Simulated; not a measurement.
Input of a run:

The input input.yaml:

```yaml
crystal:
  lattice:
    - [2.7954327564, 0.0, 0.0]
    - [-1.3977163782, 2.4209157816, 0.0]
    - [0.0, 0.0, 4.437367]
  atoms:
    - { symbol: Rh, position: [0.3333333333, 0.6666666667, 0.0] }
    - { symbol: Mo, position: [0.0, 0.0, 0.5] }
hamiltonian:
  xc: pbesol
  pseudopotentials: { kind: paw }
kpoints:
  mp_grid: { grid: [11, 11, 6] }
scf:
  occupations: { method: fermi_dirac, width: 0.05 }
output:
  forces: true
  stress: true
  eigenvalues: true
  write_density: true
  write_potential: true
  elf: true
  volumetric_format: npy
relax:
  f_tol: 0.01
  max_steps: 40
  cell: { stress_tol: 0.05, p_target: 2.0 }
```

Potentials or basis: built-in PAW.

Run with:

```console
$ dft run input.yaml --threads 2 --pin off --max-ram 5632MiB --backend cpu --events-out ev --progress --plain --runs-dir out
```

Estimate the band gap on the k mesh.

none (metal or under the smearing width).

Estimate the relaxed cell.

a = 2.738 Å, b = 2.738 Å, c = 4.375 Å, α = 90.00°, β = 90.00°, γ = 120.00°.

Step by step:
| step | energy change (eV) | largest force (eV/Å) | volume (Å³) |
| --- | --- | --- | --- |
| 1 | 0.0000 | 0.0000 | 30.03 |
| 2 | -0.0597 | 0.0000 | 28.63 |
| 3 | -0.0587 | 0.0000 | 28.41 |
| 4 | -0.0586 | 0.0000 | 28.40 |
| 5 | -0.0581 | 0.0000 | 28.40 |

Caveat: the plane-wave basis is chosen anew once the cell has moved, so the energies of steps on either side of that aren't comparable; the PAW data sets come from PBE, with cores solved anew for the run's functional, which leaves a small shift of forces and pressure.

Timing: the PBEsol cell relaxation behind this (2 atoms in its input) took 38 s (wall time) on 2 threads of Intel Xeon at 2.5 GHz (Skylake/Cascade Lake), with a peak memory of 0.39 GiB. The host was shared, and the program was a development build.
